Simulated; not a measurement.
# Ti3InC: a line through a two-coordinate scan, part 2 of 2

How does the energy of Ti₃InC (Pm-3m, No. 221; 5 atoms in the cell) vary with amplitude of mode 10 (269 cm⁻¹), at amplitude of mode 4 (169 cm⁻¹) = −0.088 Å?

DFT PBEsol, scalar-relativistic, plane waves, PAW. The steps go on from the part before.

### 7 Point (−0.088 Å, 0.000 Å)

input.yaml

```yaml
crystal:
  lattice:
    - [4.1989175533, 0.0, 0.0]
    - [0.0, 4.1989175533, 0.0]
    - [0.0, 0.0, 4.1989175533]
  atoms:
    - { symbol: Ti, position: [0.4906685076, 0.5, 0.0] }
    - { symbol: Ti, position: [0.4906685076, 0.0, 0.5] }
    - { symbol: Ti, position: [-0.0210054136, 0.5, 0.5] }
    - { symbol: In, position: [0.0185201555, 0.0, 0.0] }
    - { symbol: C, position: [0.4810473744, 0.5, 0.5] }
basis:
  ecutwfc: 520.0
kpoints:
  mp_grid: { grid: [10, 10, 10] }
hamiltonian:
  xc: pbesol
scf:
  occupations: { method: gaussian, width: 0.15 }
output:
  forces: true
  stress: true
  eigenvalues: true
```

The run is started by

```console
$ dft run input.yaml --threads 4 --pin off --max-ram 8192MiB --backend cpu --events-out ev --progress --plain --runs-dir out
```

Standard output (excerpt; [...] marks lines left out):

```text
Warning: RAYON_NUM_THREADS=4 ignored (pool sized by the plan → 4); use --threads N
[...]
Pseudopotentials: kind: paw
Pseudopotential: Ti, paw, valence charge 12, recommended cutoff 420 eV (normal), Ti.paw
Pseudopotential: In, paw, valence charge 13, recommended cutoff 420 eV (normal), In.paw
Pseudopotential: C, paw, valence charge 4, recommended cutoff 420 eV (normal), C.paw
Functional definition: PBEsol
[...]
Crystal: 5 atoms, lattice volume = 74.031 Å³
Basis set: ecut = 520 eV, 1935 PW (Γ), exchange–correlation on 64×64×64 points (8 copies of the dense FFT grid, shifted against one another)
Bands: 32, of which v1, the nominal top of the filled ones, is band 27 counted from 1 (26 counted from 0)
Symmetry: 8 space group operations
Space group: P4mm (ITA 99), of the structure as read, at distance tolerance 4.2e-5 Å
k-points: 126 of 1000 (time reversal used)
[...]
SCF iter   1: F=—  HF=-13196.907570 eV  |F-HF|=—  |Δ(HF+E_count)|=         —  Δρ=9.47e-3  dr2=1.01e-1  ethr=1.77e-3  ⟨swp⟩=4.8  Hψ=15858  notcnv=0
[...]
SCF iter   7: F=-13196.882325 eV  HF=-13196.882325 eV  |F-HF|=1.13e-8  |Δ(HF+E_count)|=   4.99e-8  Δρ=4.92e-6  dr2=2.25e-8  ethr=1.89e-10  ⟨swp⟩=6.4  Hψ=15514  notcnv=0
[...]
SCF converged after 7 iterations
Free energy (F): -13196.882325 eV
[...]
E sigma→0 (E₀):  -13196.863508 eV
Entropy (-TS):   -0.037634 eV (-7.527 meV/atom)
Fermi energy:    14.230908 eV
[...]
--- Forces (eV/Å), atoms counted from 1 ---
  atom   1  Ti     0.19791899     0.00000000     0.00000000
  atom   2  Ti     0.19791899     0.00000000     0.00000000
  atom   3  Ti     0.44201317    -0.00000000     0.00000000
  atom   4  In    -0.93748608    -0.00000000     0.00000000
  atom   5  C      0.09963116     0.00000000     0.00000000
[...]
--- Stress (GPa, compression-positive) ---
        0.308225      -0.000000       0.000000
       -0.000000       0.318414       0.000000
        0.000000       0.000000       0.318414
  P = ⅓ Tr σ = 0.3150 GPa (3.150 kbar)
--- Band table (eV; the first three rows and the last of 126) ---
[...]
```

Wall time 12 s (4 threads of Intel Xeon at 2.70GHz, shared host); peak memory 0.63 GiB.

That is 67 meV from the zero.

### 8 Changed: ecutwfc 36.7 Ry, ecutrho_ratio 6

input.yaml: that of step 7 with these lines changed.

```diff
@@ -12,3 +12,4 @@
 basis:
-  ecutwfc: 520.0
+  ecutwfc: "36.7 Ry"
+  ecutrho_ratio: 6
 kpoints:
@@ -21,3 +22,3 @@
   forces: true
+  eigenvalues: true
   stress: true
-  eigenvalues: true
```

The run is started by

```console
$ dft run input.yaml --threads 4 --pin off --max-ram 8192MiB --backend cpu --events-out ev --progress --plain --runs-dir out
```

Standard output (excerpt; [...] marks lines left out):

```text
Warning: RAYON_NUM_THREADS=4 ignored (pool sized by the plan → 4); use --threads N
[...]
Pseudopotentials: kind: paw
Pseudopotential: Ti, paw, valence charge 12, recommended cutoff 420 eV (normal), Ti.paw
Pseudopotential: In, paw, valence charge 13, recommended cutoff 420 eV (normal), In.paw
Pseudopotential: C, paw, valence charge 4, recommended cutoff 420 eV (normal), C.paw
Functional definition: PBEsol
[...]
Crystal: 5 atoms, lattice volume = 74.031 Å³
Basis set: ecut = 499.3289376138798 eV, 1863 PW (Γ), exchange–correlation on 80×80×80 points (8 copies of the dense FFT grid, shifted against one another)
Bands: 32, of which v1, the nominal top of the filled ones, is band 27 counted from 1 (26 counted from 0)
Symmetry: 8 space group operations
Space group: P4mm (ITA 99), of the structure as read, at distance tolerance 4.2e-5 Å
k-points: 126 of 1000 (time reversal used)
[...]
SCF iter   1: F=—  HF=-13196.907099 eV  |F-HF|=—  |Δ(HF+E_count)|=         —  Δρ=9.48e-3  dr2=1.01e-1  ethr=1.77e-3  ⟨swp⟩=4.8  Hψ=15847  notcnv=0
[...]
SCF iter   7: F=-13196.881867 eV  HF=-13196.881867 eV  |F-HF|=1.11e-8  |Δ(HF+E_count)|=   4.80e-8  Δρ=4.83e-6  dr2=2.18e-8  ethr=1.89e-10  ⟨swp⟩=6.4  Hψ=15376  notcnv=0
[...]
SCF converged after 7 iterations
Free energy (F): -13196.881867 eV
[...]
E sigma→0 (E₀):  -13196.863050 eV
Entropy (-TS):   -0.037633 eV (-7.527 meV/atom)
Fermi energy:    14.230944 eV
[...]
--- Forces (eV/Å), atoms counted from 1 ---
  atom   1  Ti     0.19792686     0.00000000     0.00000000
  atom   2  Ti     0.19792686     0.00000000     0.00000000
  atom   3  Ti     0.44200135    -0.00000000     0.00000000
  atom   4  In    -0.93751124    -0.00000000     0.00000000
  atom   5  C      0.09965192     0.00000000     0.00000000
[...]
--- Stress (GPa, compression-positive) ---
        0.308463      -0.000000       0.000000
       -0.000000       0.318756       0.000000
        0.000000       0.000000       0.318756
  P = ⅓ Tr σ = 0.3153 GPa (3.153 kbar)
--- Band table (eV; the first three rows and the last of 126) ---
[...]
```

It took 11 s on 4 threads of Intel Xeon at 2.70GHz, shared host; peak memory 0.64 GiB.

```tsv
run	ending	energy change	pressure (GPa)	gap (eV)	force (eV/Å)	cycles	time
step 7	converged	0	0.3	0.00	0.94	7	12 s
variant	converged	+0.1 meV/atom	0.3	0.00	0.94	7	11 s
```

Changing the cutoff and numerical grids leaves the energy as it was (+0.1 meV/atom).

### 9 What came out

The summary covers parts 1 to 2.

| amplitude of mode 10 (269 cm⁻¹), largest displacement (Å) | step | energy (meV) | slope (meV per Å) | pressure (GPa) | largest force on an atom (eV/Å) |
| --- | --- | --- | --- | --- | --- |
| −0.122 | 3 | 256 | −3091 | 1.00 | 1.75 |
| −0.098 | 4 | 189 | −2477 | 0.76 | 1.44 |
| −0.073 | – | 136 | −1860 | 0.56 | 1.13 |
| −0.049 | 5 | 98 | −1241 | 0.43 | 0.94 |
| −0.024 | 6 | 75 | −621 | 0.34 | 0.94 |
| 0.000 | 7 | 67 | 0 | 0.32 | 0.94 |
| 0.024 | – | 75 | 621 | 0.34 | 0.94 |
| 0.049 | – | 98 | 1241 | 0.43 | 0.94 |
| 0.073 | – | 136 | 1860 | 0.56 | 1.13 |
| 0.098 | – | 189 | 2477 | 0.76 | 1.44 |
| 0.122 | – | 256 | 3091 | 1.00 | 1.75 |

Energies count from the relaxed high-symmetry cell. Rows without a step come from runs not printed here or follow by symmetry. Slopes come from the forces (and the stress, where the cell changes), not from differences of energies.

```tsv
run	outcome
step 8, run with ecutwfc 36.7 Ry, ecutrho_ratio 6 (against step 7)	+0.1 meV/atom
```

**Reading.** The lowest point of the line is at 0.000 Å, 67 meV from the zero. A fit to energies and slopes at the lowest point and its two neighbours puts the minimum at 0.0000 Å, with a curvature of about 25000 meV per Å². The highest point computed, at −0.122 Å, lies 189 meV above the lowest. This is one cut through a surface in two coordinates; the map's lowest point lies off it. With the other coordinates free, the energies away from the reference would be the same or lower.
